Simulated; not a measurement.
**GaNa+ (quartet): B3LYP, wB97M-V over a scan of the distance Ga1–Na2, cc-pVQZ**

How well do these functionals follow the top wave-function level for GaNa+ (quartet) over a scan of the distance Ga1–Na2?

Method: cc-pVQZ, all electrons in the functionals; program: unnamed code, Gaussian basis.

The runs, in order: B3LYP, wB97M-V, at 2.738 Å; 3.084 Å; 3.394 Å; 3.796 Å; 4.180 Å; 4.776 Å; 5.563 Å; 6.225 Å; 7.573 Å; 9.277 Å; 11.786 Å.

48 further runs of the same task are left out: 15 for a known fault of the program, 29 that didn't finish, 4 set aside as unsound or not needed. Runs told in other sessions of the task aren't counted.

## (1) The geometry

The geometry derives from a PBE0/def2-TZVP stationary point (not a proven minimum). One bond is set to the value named and the two fragments are kept rigid. No spin-orbit coupling is included. The filled d shell of Ga may be among the frozen orbitals whatever the setting's name suggests.

2 atoms, charge 1, spin multiplicity 4.

Atoms are counted from 1 here; the program's logs count them from 0.

No contacts short enough for the rule that draws bonds.

No dispersion term is added; wB97M-V holds VV10 nonlocal correlation. B3LYP takes the VWN-RPA correlation.

The geometry shown and the zero of energy belong to the point 3.394 Å. The yardstick, UCCSD(T), and other wave-function levels (R restricted, U unrestricted, valence and pair active spaces) come from earlier runs.

## (2) B3LYP, 2.738 Å

The input, in.yaml:

```yaml
crystal:
  periodic: [false, false, false]
  atoms:
    - {symbol: Ga, position_ang: [0.000000, 0.000000, 0.000000]}
    - {symbol: Na, position_ang: [0.000000, 0.000000, 2.738000]}
basis:
  gaussian: {orbitals: cc-pVQZ}
total_charge: 1
magnetization: {spin_polarized: true, initial_magnetization: 3}
hamiltonian: {xc: {name: B3LYP}}
```

Command:

```console
$ dft run in.yaml --threads 1 --pin off --events-out ev --progress --plain --max-ram 2393MiB
```

Output:

```text
Functional definition: B3LYP
  name "B3LYP"
  cite "Stephens, Devlin, Chabalowski & Frisch, J. Phys. Chem. 98, 11623 (1994) doi:10.1021/j100096a001"
  cite "Becke, Phys. Rev. A 38, 3098 (1988) doi:10.1103/PhysRevA.38.3098"
  cite "Lee, Yang & Parr, Phys. Rev. B 37, 785 (1988) doi:10.1103/PhysRevB.37.785"
  cite "Vosko, Wilk & Nusair, Can. J. Phys. 58, 1200 (1980) doi:10.1139/p80-159"
  parameter a0 = 0.2
  parameter ax = 0.72
  parameter ac = 0.81
  exchange = (1 - a0 - ax)*slater_x + ax*b88_x + a0*exact_x
  correlation = (1 - ac)*vwn_rpa_c + ac*lyp_c
760 factors; their error is unknown
mean field evaluation 1: about -56785.1559 eV, gradient 5.8e0 eV
mean field evaluation 2: about -56785.3605 eV, gradient 2.3e0 eV
mean field evaluation 4: about -56785.3780 eV, gradient 2.1e-1 eV
mean field evaluation 8: about -56785.6543 eV, gradient 5.9e-3 eV
mean field evaluation 16: about -56785.6568 eV, gradient 5.6e-2 eV
mean field -56785.65430607 eV, -2086.8343050492 hartree, gradient 1.3e-5 eV, S^2 3.750928; 2 other end points of the search recorded, 0 dependent functions left out
reference -56785.65453830 eV, -2086.8343135834 hartree; 22, 19 occupied and 105, 108 virtual orbitals, 760 factors
Total energy: -56785.65453830 eV, -2086.8343135834 hartree
```

Run time: 11 s. Hardware: 1 thread of Arm Neoverse V1, shared host.

From the report: ⟨S²⟩ of the determinant 3.751 (pure quartet: 3.75).

## (3) B3LYP, 3.084 Å

Edit in.yaml of step 2 so:

```diff
@@ -4,3 +4,3 @@
     - {symbol: Ga, position_ang: [0.000000, 0.000000, 0.000000]}
-    - {symbol: Na, position_ang: [0.000000, 0.000000, 2.738000]}
+    - {symbol: Na, position_ang: [0.000000, 0.000000, 3.084000]}
 basis:
```

The command is unchanged.

Output (excerpt; [...] marks lines left out):

```text
Functional definition: B3LYP
  name "B3LYP"
  cite "Stephens, Devlin, Chabalowski & Frisch, J. Phys. Chem. 98, 11623 (1994) doi:10.1021/j100096a001"
  cite "Becke, Phys. Rev. A 38, 3098 (1988) doi:10.1103/PhysRevA.38.3098"
  cite "Lee, Yang & Parr, Phys. Rev. B 37, 785 (1988) doi:10.1103/PhysRevB.37.785"
  cite "Vosko, Wilk & Nusair, Can. J. Phys. 58, 1200 (1980) doi:10.1139/p80-159"
[...]
760 factors; their error is unknown
[...]
mean field -56785.89108379 eV, -2086.8430064698 hartree, gradient 2.3e-5 eV, S^2 3.750880; 2 other end points of the search recorded, 0 dependent functions left out
reference -56785.89132307 eV, -2086.8430152633 hartree; 22, 19 occupied and 105, 108 virtual orbitals, 760 factors
Total energy: -56785.89132307 eV, -2086.8430152633 hartree
```

Run time: 11 s. Hardware: 1 thread of Arm Neoverse V1, shared host.

From the report: ⟨S²⟩ of the determinant 3.751 (pure quartet: 3.75).

## (4) B3LYP, 3.394 Å

Edit in.yaml of step 3 so:

```diff
@@ -4,3 +4,3 @@
     - {symbol: Ga, position_ang: [0.000000, 0.000000, 0.000000]}
-    - {symbol: Na, position_ang: [0.000000, 0.000000, 3.084000]}
+    - {symbol: Na, position_ang: [0.000000, 0.000000, 3.394200]}
 basis:
```

Launched as before.

Output (excerpt; [...] marks lines left out):

```text
Functional definition: B3LYP
  name "B3LYP"
  cite "Stephens, Devlin, Chabalowski & Frisch, J. Phys. Chem. 98, 11623 (1994) doi:10.1021/j100096a001"
  cite "Becke, Phys. Rev. A 38, 3098 (1988) doi:10.1103/PhysRevA.38.3098"
  cite "Lee, Yang & Parr, Phys. Rev. B 37, 785 (1988) doi:10.1103/PhysRevB.37.785"
  cite "Vosko, Wilk & Nusair, Can. J. Phys. 58, 1200 (1980) doi:10.1139/p80-159"
[...]
760 factors; their error is unknown
[...]
mean field -56785.93520531 eV, -2086.8446279058 hartree, gradient 2.1e-5 eV, S^2 3.750854; 2 other end points of the search recorded, 0 dependent functions left out
reference -56785.93544985 eV, -2086.8446368923 hartree; 22, 19 occupied and 105, 108 virtual orbitals, 760 factors
Total energy: -56785.93544985 eV, -2086.8446368923 hartree
```

Wall time 10 s (1 thread of Arm Neoverse V1, shared host).

From the report: ⟨S²⟩ of the determinant 3.751 (pure quartet: 3.75).

## (5) B3LYP, 3.796 Å

Edit in.yaml of step 4 so:

```diff
@@ -4,3 +4,3 @@
     - {symbol: Ga, position_ang: [0.000000, 0.000000, 0.000000]}
-    - {symbol: Na, position_ang: [0.000000, 0.000000, 3.394200]}
+    - {symbol: Na, position_ang: [0.000000, 0.000000, 3.796000]}
 basis:
```

Launched as before.

Output (excerpt; [...] marks lines left out):

```text
Functional definition: B3LYP
  name "B3LYP"
  cite "Stephens, Devlin, Chabalowski & Frisch, J. Phys. Chem. 98, 11623 (1994) doi:10.1021/j100096a001"
  cite "Becke, Phys. Rev. A 38, 3098 (1988) doi:10.1103/PhysRevA.38.3098"
  cite "Lee, Yang & Parr, Phys. Rev. B 37, 785 (1988) doi:10.1103/PhysRevB.37.785"
  cite "Vosko, Wilk & Nusair, Can. J. Phys. 58, 1200 (1980) doi:10.1139/p80-159"
[...]
760 factors; their error is unknown
[...]
mean field -56785.88879029 eV, -2086.8429221852 hartree, gradient 2.2e-5 eV, S^2 3.750835; 2 other end points of the search recorded, 0 dependent functions left out
reference -56785.88904183 eV, -2086.8429314292 hartree; 22, 19 occupied and 105, 108 virtual orbitals, 760 factors
Total energy: -56785.88904183 eV, -2086.8429314292 hartree
```

It took 11 s on 1 thread of Arm Neoverse V1, shared host.

From the report: ⟨S²⟩ of the determinant 3.751 (pure quartet: 3.75).

From 3.394 Å: +1.1 kcal/mol.

## (6) B3LYP, 4.180 Å

Edit in.yaml of step 5 so:

```diff
@@ -4,3 +4,3 @@
     - {symbol: Ga, position_ang: [0.000000, 0.000000, 0.000000]}
-    - {symbol: Na, position_ang: [0.000000, 0.000000, 3.796000]}
+    - {symbol: Na, position_ang: [0.000000, 0.000000, 4.180000]}
 basis:
```

Launched as before.

Output (excerpt; [...] marks lines left out):

```text
Functional definition: B3LYP
  name "B3LYP"
  cite "Stephens, Devlin, Chabalowski & Frisch, J. Phys. Chem. 98, 11623 (1994) doi:10.1021/j100096a001"
  cite "Becke, Phys. Rev. A 38, 3098 (1988) doi:10.1103/PhysRevA.38.3098"
  cite "Lee, Yang & Parr, Phys. Rev. B 37, 785 (1988) doi:10.1103/PhysRevB.37.785"
  cite "Vosko, Wilk & Nusair, Can. J. Phys. 58, 1200 (1980) doi:10.1139/p80-159"
[...]
760 factors; their error is unknown
[...]
mean field -56785.80415543 eV, -2086.8398119116 hartree, gradient 2.7e-5 eV, S^2 3.750828; 3 other end points of the search recorded, 0 dependent functions left out
reference -56785.80441391 eV, -2086.8398214106 hartree; 22, 19 occupied and 105, 108 virtual orbitals, 760 factors
Total energy: -56785.80441391 eV, -2086.8398214106 hartree
```

Wall time 11 s (1 thread of Arm Neoverse V1, shared host).

From the report: ⟨S²⟩ of the determinant 3.751 (pure quartet: 3.75).

From 3.394 Å: +3.0 kcal/mol.

## (7) B3LYP, 4.776 Å

Edit in.yaml of step 6 so:

```diff
@@ -4,3 +4,3 @@
     - {symbol: Ga, position_ang: [0.000000, 0.000000, 0.000000]}
-    - {symbol: Na, position_ang: [0.000000, 0.000000, 4.180000]}
+    - {symbol: Na, position_ang: [0.000000, 0.000000, 4.776000]}
 basis:
```

The command is unchanged.

Output (excerpt; [...] marks lines left out):

```text
Functional definition: B3LYP
  name "B3LYP"
  cite "Stephens, Devlin, Chabalowski & Frisch, J. Phys. Chem. 98, 11623 (1994) doi:10.1021/j100096a001"
  cite "Becke, Phys. Rev. A 38, 3098 (1988) doi:10.1103/PhysRevA.38.3098"
  cite "Lee, Yang & Parr, Phys. Rev. B 37, 785 (1988) doi:10.1103/PhysRevB.37.785"
  cite "Vosko, Wilk & Nusair, Can. J. Phys. 58, 1200 (1980) doi:10.1139/p80-159"
[...]
760 factors; their error is unknown
[...]
mean field -56785.66855596 eV, -2086.8348287230 hartree, gradient 1.3e-5 eV, S^2 3.750827; 7 other end points of the search recorded, 0 dependent functions left out
reference -56785.66882421 eV, -2086.8348385809 hartree; 22, 19 occupied and 105, 108 virtual orbitals, 760 factors
Total energy: -56785.66882421 eV, -2086.8348385809 hartree
```

Run time: 28 s. Hardware: 1 thread of Arm Neoverse V1, shared host; peak memory 0.38 GiB.

From the report: ⟨S²⟩ of the determinant 3.751 (pure quartet: 3.75).

From 3.394 Å: +6.1 kcal/mol.

## (8) B3LYP, 5.563 Å

Edit in.yaml of step 7 so:

```diff
@@ -4,3 +4,3 @@
     - {symbol: Ga, position_ang: [0.000000, 0.000000, 0.000000]}
-    - {symbol: Na, position_ang: [0.000000, 0.000000, 4.776000]}
+    - {symbol: Na, position_ang: [0.000000, 0.000000, 5.563000]}
 basis:
```

Same command.

Output (excerpt; [...] marks lines left out):

```text
Functional definition: B3LYP
  name "B3LYP"
  cite "Stephens, Devlin, Chabalowski & Frisch, J. Phys. Chem. 98, 11623 (1994) doi:10.1021/j100096a001"
  cite "Becke, Phys. Rev. A 38, 3098 (1988) doi:10.1103/PhysRevA.38.3098"
  cite "Lee, Yang & Parr, Phys. Rev. B 37, 785 (1988) doi:10.1103/PhysRevB.37.785"
  cite "Vosko, Wilk & Nusair, Can. J. Phys. 58, 1200 (1980) doi:10.1139/p80-159"
[...]
760 factors; their error is unknown
[...]
mean field -56785.53601635 eV, -2086.8299579819 hartree, gradient 9.6e-6 eV, S^2 3.750833; 7 other end points of the search recorded, 0 dependent functions left out
reference -56785.53629711 eV, -2086.8299682997 hartree; 22, 19 occupied and 105, 108 virtual orbitals, 760 factors
Total energy: -56785.53629711 eV, -2086.8299682997 hartree
```

Wall time 27 s (1 thread of Arm Neoverse V1, shared host).

From the report: ⟨S²⟩ of the determinant 3.751 (pure quartet: 3.75).

From 3.394 Å: +9.2 kcal/mol.

## (9) B3LYP, 6.225 Å

Edit in.yaml of step 8 so:

```diff
@@ -4,3 +4,3 @@
     - {symbol: Ga, position_ang: [0.000000, 0.000000, 0.000000]}
-    - {symbol: Na, position_ang: [0.000000, 0.000000, 5.563000]}
+    - {symbol: Na, position_ang: [0.000000, 0.000000, 6.225000]}
 basis:
```

The command is unchanged.

Output (excerpt; [...] marks lines left out):

```text
Functional definition: B3LYP
  name "B3LYP"
  cite "Stephens, Devlin, Chabalowski & Frisch, J. Phys. Chem. 98, 11623 (1994) doi:10.1021/j100096a001"
  cite "Becke, Phys. Rev. A 38, 3098 (1988) doi:10.1103/PhysRevA.38.3098"
  cite "Lee, Yang & Parr, Phys. Rev. B 37, 785 (1988) doi:10.1103/PhysRevB.37.785"
  cite "Vosko, Wilk & Nusair, Can. J. Phys. 58, 1200 (1980) doi:10.1139/p80-159"
[...]
760 factors; their error is unknown
[...]
mean field -56785.47332723 eV, -2086.8276541993 hartree, gradient 3.7e-6 eV, S^2 3.750837; 11 other end points of the search recorded, 0 dependent functions left out
reference -56785.47361832 eV, -2086.8276648968 hartree; 22, 19 occupied and 105, 108 virtual orbitals, 760 factors
Total energy: -56785.47361832 eV, -2086.8276648968 hartree
```

It took 43 s on 1 thread of Arm Neoverse V1, shared host.

From the report: ⟨S²⟩ of the determinant 3.751 (pure quartet: 3.75).

From 3.394 Å: +10.7 kcal/mol.

## (10) B3LYP, 7.573 Å

Edit in.yaml of step 9 so:

```diff
@@ -4,3 +4,3 @@
     - {symbol: Ga, position_ang: [0.000000, 0.000000, 0.000000]}
-    - {symbol: Na, position_ang: [0.000000, 0.000000, 6.225000]}
+    - {symbol: Na, position_ang: [0.000000, 0.000000, 7.573000]}
 basis:
```

The command is unchanged.

Output (excerpt; [...] marks lines left out):

```text
Functional definition: B3LYP
  name "B3LYP"
  cite "Stephens, Devlin, Chabalowski & Frisch, J. Phys. Chem. 98, 11623 (1994) doi:10.1021/j100096a001"
  cite "Becke, Phys. Rev. A 38, 3098 (1988) doi:10.1103/PhysRevA.38.3098"
  cite "Lee, Yang & Parr, Phys. Rev. B 37, 785 (1988) doi:10.1103/PhysRevB.37.785"
  cite "Vosko, Wilk & Nusair, Can. J. Phys. 58, 1200 (1980) doi:10.1139/p80-159"
[...]
760 factors; their error is unknown
[...]
mean field -56785.43855039 eV, -2086.8263761742 hartree, gradient 1.9e-6 eV, S^2 3.750838; 12 other end points of the search recorded, 0 dependent functions left out
reference -56785.43885515 eV, -2086.8263873737 hartree; 22, 19 occupied and 105, 108 virtual orbitals, 760 factors
Total energy: -56785.43885515 eV, -2086.8263873737 hartree
```

Wall time 55 s (1 thread of Arm Neoverse V1, shared host); peak memory 0.37 GiB.

From the report: ⟨S²⟩ of the determinant 3.751 (pure quartet: 3.75).

From 3.394 Å: +11.5 kcal/mol.

## (11) B3LYP, 9.277 Å

Edit in.yaml of step 10 so:

```diff
@@ -4,3 +4,3 @@
     - {symbol: Ga, position_ang: [0.000000, 0.000000, 0.000000]}
-    - {symbol: Na, position_ang: [0.000000, 0.000000, 7.573000]}
+    - {symbol: Na, position_ang: [0.000000, 0.000000, 9.277000]}
 basis:
```

Same command.

Output (excerpt; [...] marks lines left out):

```text
Functional definition: B3LYP
  name "B3LYP"
  cite "Stephens, Devlin, Chabalowski & Frisch, J. Phys. Chem. 98, 11623 (1994) doi:10.1021/j100096a001"
  cite "Becke, Phys. Rev. A 38, 3098 (1988) doi:10.1103/PhysRevA.38.3098"
  cite "Lee, Yang & Parr, Phys. Rev. B 37, 785 (1988) doi:10.1103/PhysRevB.37.785"
  cite "Vosko, Wilk & Nusair, Can. J. Phys. 58, 1200 (1980) doi:10.1139/p80-159"
[...]
760 factors; their error is unknown
[...]
mean field -56785.46152416 eV, -2086.8272204444 hartree, gradient 4.8e-6 eV, S^2 3.750835; 15 other end points of the search recorded, 0 dependent functions left out
reference -56785.46185038 eV, -2086.8272324330 hartree; 22, 19 occupied and 105, 108 virtual orbitals, 760 factors
Total energy: -56785.46185038 eV, -2086.8272324330 hartree
```

It took 75 s on 1 thread of Arm Neoverse V1, shared host.

From the report: ⟨S²⟩ of the determinant 3.751 (pure quartet: 3.75).

From 3.394 Å: +10.9 kcal/mol.

## (12) B3LYP, 11.786 Å

Edit in.yaml of step 11 so:

```diff
@@ -4,3 +4,3 @@
     - {symbol: Ga, position_ang: [0.000000, 0.000000, 0.000000]}
-    - {symbol: Na, position_ang: [0.000000, 0.000000, 9.277000]}
+    - {symbol: Na, position_ang: [0.000000, 0.000000, 11.786000]}
 basis:
```

Launched as before.

Output (excerpt; [...] marks lines left out):

```text
Functional definition: B3LYP
  name "B3LYP"
  cite "Stephens, Devlin, Chabalowski & Frisch, J. Phys. Chem. 98, 11623 (1994) doi:10.1021/j100096a001"
  cite "Becke, Phys. Rev. A 38, 3098 (1988) doi:10.1103/PhysRevA.38.3098"
  cite "Lee, Yang & Parr, Phys. Rev. B 37, 785 (1988) doi:10.1103/PhysRevB.37.785"
  cite "Vosko, Wilk & Nusair, Can. J. Phys. 58, 1200 (1980) doi:10.1139/p80-159"
[...]
760 factors; their error is unknown
[...]
mean field -56785.50452364 eV, -2086.8288006464 hartree, gradient 3.4e-6 eV, S^2 3.750830; 15 other end points of the search recorded, 0 dependent functions left out
reference -56785.50488312 eV, -2086.8288138570 hartree; 22, 19 occupied and 105, 108 virtual orbitals, 760 factors
Total energy: -56785.50488312 eV, -2086.8288138570 hartree
```

Wall time 1.8 min (1 thread of Arm Neoverse V1, shared host).

From the report: ⟨S²⟩ of the determinant 3.751 (pure quartet: 3.75).

From 3.394 Å: +9.9 kcal/mol.

## (13) wB97M-V, 2.738 Å

The input, in.yaml:

```yaml
crystal:
  periodic: [false, false, false]
  atoms:
    - {symbol: Ga, position_ang: [0.000000, 0.000000, 0.000000]}
    - {symbol: Na, position_ang: [0.000000, 0.000000, 2.738000]}
basis:
  gaussian: {orbitals: cc-pVQZ}
total_charge: 1
magnetization: {spin_polarized: true, initial_magnetization: 3}
hamiltonian: {xc: {name: wB97M-V}}
output: {orbitals: {seedname: orbitals}}
```

Launched as before.

Output (excerpt; [...] marks lines left out):

```text
Functional definition: wB97M-V
  name "wB97M-V"
  cite "Mardirossian & Head-Gordon, J. Chem. Phys. 144, 214110 (2016) doi:10.1063/1.4952647"
  cite "Becke, J. Chem. Phys. 107, 8554 (1997) doi:10.1063/1.475007"
  cite "Vydrov & Van Voorhis, J. Chem. Phys. 133, 244103 (2010) doi:10.1063/1.3521275"
  # Of w^i u^j: cxij and so on, Table III.
[...]
  gx(w, u) = 1 - cx + cx01*u + cx10*w
  gss(w, u) = css00 + css04*u^4 + css10*w + css20*w^2 + css43*w^4*u^3
  gos(w, u) = cos00 + cos10*w + (cos20 + cos21*u)*w^2 + (cos60 + cos61*u)*w^6
[...]
      + integral(e_c_pw_mod_opposite_spin*gos(b97_w_opposite, b97_u_opposite)) + vv10(b, c)
732 factors; their error is unknown
191 factors; integrals over basis functions are off by at most 1.3e-4 eV
[...]
mean field -56780.79842882 eV, -2086.6558548515 hartree, gradient 3.8e-5 eV, S^2 3.751108; 1 other end points of the search recorded, 0 dependent functions left out
reference -56780.79847841 eV, -2086.6558566741 hartree; 22, 19 occupied and 105, 108 virtual orbitals, 732 factors
Total energy: -56780.79847841 eV, -2086.6558566741 hartree
```

It took 57 s on 1 thread of Arm Neoverse V1, shared host; peak memory 0.57 GiB.

From the report: ⟨S²⟩ of the determinant 3.751 (pure quartet: 3.75).

## (14) wB97M-V, 3.084 Å

Edit in.yaml of step 13 so:

```diff
@@ -4,3 +4,3 @@
     - {symbol: Ga, position_ang: [0.000000, 0.000000, 0.000000]}
-    - {symbol: Na, position_ang: [0.000000, 0.000000, 2.738000]}
+    - {symbol: Na, position_ang: [0.000000, 0.000000, 3.084000]}
 basis:
```

The command is unchanged.

Output (excerpt; [...] marks lines left out):

```text
Functional definition: wB97M-V
  name "wB97M-V"
  cite "Mardirossian & Head-Gordon, J. Chem. Phys. 144, 214110 (2016) doi:10.1063/1.4952647"
  cite "Becke, J. Chem. Phys. 107, 8554 (1997) doi:10.1063/1.475007"
  cite "Vydrov & Van Voorhis, J. Chem. Phys. 133, 244103 (2010) doi:10.1063/1.3521275"
  # Of w^i u^j: cxij and so on, Table III.
[...]
  gx(w, u) = 1 - cx + cx01*u + cx10*w
  gss(w, u) = css00 + css04*u^4 + css10*w + css20*w^2 + css43*w^4*u^3
  gos(w, u) = cos00 + cos10*w + (cos20 + cos21*u)*w^2 + (cos60 + cos61*u)*w^6
[...]
      + integral(e_c_pw_mod_opposite_spin*gos(b97_w_opposite, b97_u_opposite)) + vv10(b, c)
732 factors; their error is unknown
191 factors; integrals over basis functions are off by at most 1.5e-4 eV
[...]
mean field -56781.03795279 eV, -2086.6646571953 hartree, gradient 2.4e-5 eV, S^2 3.751091; 1 other end points of the search recorded, 0 dependent functions left out
reference -56781.03800318 eV, -2086.6646590469 hartree; 22, 19 occupied and 105, 108 virtual orbitals, 732 factors
Total energy: -56781.03800318 eV, -2086.6646590469 hartree
```

Wall time 58 s (1 thread of Arm Neoverse V1, shared host); peak memory 0.56 GiB.

From the report: ⟨S²⟩ of the determinant 3.751 (pure quartet: 3.75).

## (15) wB97M-V, 3.394 Å

The input, in.yaml:

```yaml
crystal:
  periodic: [false, false, false]
  atoms:
    - {symbol: Ga, position_ang: [0.000000, 0.000000, 0.000000]}
    - {symbol: Na, position_ang: [0.000000, 0.000000, 3.394200]}
basis:
  gaussian: {orbitals: cc-pVQZ}
total_charge: 1
magnetization: {spin_polarized: true, initial_magnetization: 3}
hamiltonian: {xc: {name: wB97M-V}}
output: {forces: true, orbitals: {seedname: orbitals}}
```

Launched as before.

Output (excerpt; [...] marks lines left out):

```text
Functional definition: wB97M-V
  name "wB97M-V"
  cite "Mardirossian & Head-Gordon, J. Chem. Phys. 144, 214110 (2016) doi:10.1063/1.4952647"
  cite "Becke, J. Chem. Phys. 107, 8554 (1997) doi:10.1063/1.475007"
  cite "Vydrov & Van Voorhis, J. Chem. Phys. 133, 244103 (2010) doi:10.1063/1.3521275"
  # Of w^i u^j: cxij and so on, Table III.
[...]
  gx(w, u) = 1 - cx + cx01*u + cx10*w
  gss(w, u) = css00 + css04*u^4 + css10*w + css20*w^2 + css43*w^4*u^3
  gos(w, u) = cos00 + cos10*w + (cos20 + cos21*u)*w^2 + (cos60 + cos61*u)*w^6
[...]
      + integral(e_c_pw_mod_opposite_spin*gos(b97_w_opposite, b97_u_opposite)) + vv10(b, c)
732 factors; their error is unknown
191 factors; integrals over basis functions are off by at most 1.6e-4 eV
[...]
mean field -56781.08691399 eV, -2086.6664564863 hartree, gradient 2.4e-5 eV, S^2 3.751077; 1 other end points of the search recorded, 0 dependent functions left out
[...]
reference -56781.08696497 eV, -2086.6664583595 hartree; 22, 19 occupied and 105, 108 virtual orbitals, 732 factors
Total energy: -56781.08696497 eV, -2086.6664583595 hartree
Atom 0 at     0.000000     0.000000     0.000000 Å, force    -0.000000     0.000000    -0.010578 eV/Å
Atom 1 at     0.000000     0.000000     3.394200 Å, force     0.000000    -0.000000     0.010578 eV/Å
Dipole moment:     0.000000     0.000000     1.769649 e Å
```

It took 55 s on 1 thread of Arm Neoverse V1, shared host; peak memory 0.56 GiB.

From the report: ⟨S²⟩ of the determinant 3.751 (pure quartet: 3.75).

(Part 1 of 2 ends here.)
